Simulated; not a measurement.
TiO under changes of volume

One of the cells (12.880 Å³/atom); the others are scaled copies at fixed shape and fractional positions:

```xyz
2
Lattice="3.0310 0.0000 0.0000 -1.5155 2.6249 0.0000 0.0000 0.0000 3.2377" Properties=species:S:1:pos:R:3 pbc="T T T"
Ti    1.5155    0.8750    0.0000
O     0.0000    0.0000    1.6188
```

- Program: an electronic-structure code
- Functional: LDA
- Potentials or basis: built-in PAW
- Cutoff: 420 eV (not typed: the program's choice for these potentials)
- k mesh: 10 × 10 × 8
- Occupations: fermi-dirac, width 0.05 eV
- Spin: no spin polarisation

```csv
volume (Å³/atom),energy over the lowest point (meV/atom),pressure (GPa)
12.107,0.00,-42.5
12.365,69.18,-43.5
12.622,139.90,-44.4
12.880,?,?
13.137,284.79,-45.6
13.395,358.37,-46.0
13.653,432.52,-46.2
```

Q: What does the run at 12.880 Å³/atom give?

A: Energy over the lowest point 211.82 meV/atom; pressure -45.1 GPa.

Worked out: A Birch-Murnaghan fit of order 3 (a polynomial in V^(-2/3)) to the other rows has no minimum within the range. 

Energies are extrapolated to zero smearing.

Caveats: the PAW data sets come from PBE, with cores solved anew for the run's functional, which leaves a small shift of forces and pressure.

Time and hardware: 7 timed runs behind this (LDA single point; inputs of 2 atoms) took 2.2 to 2.6 s of wall time each (median 2.5 s), on 2 threads of Intel Xeon at 2.5 GHz (Skylake/Cascade Lake). The hosts were shared with other jobs. The program was a development build.
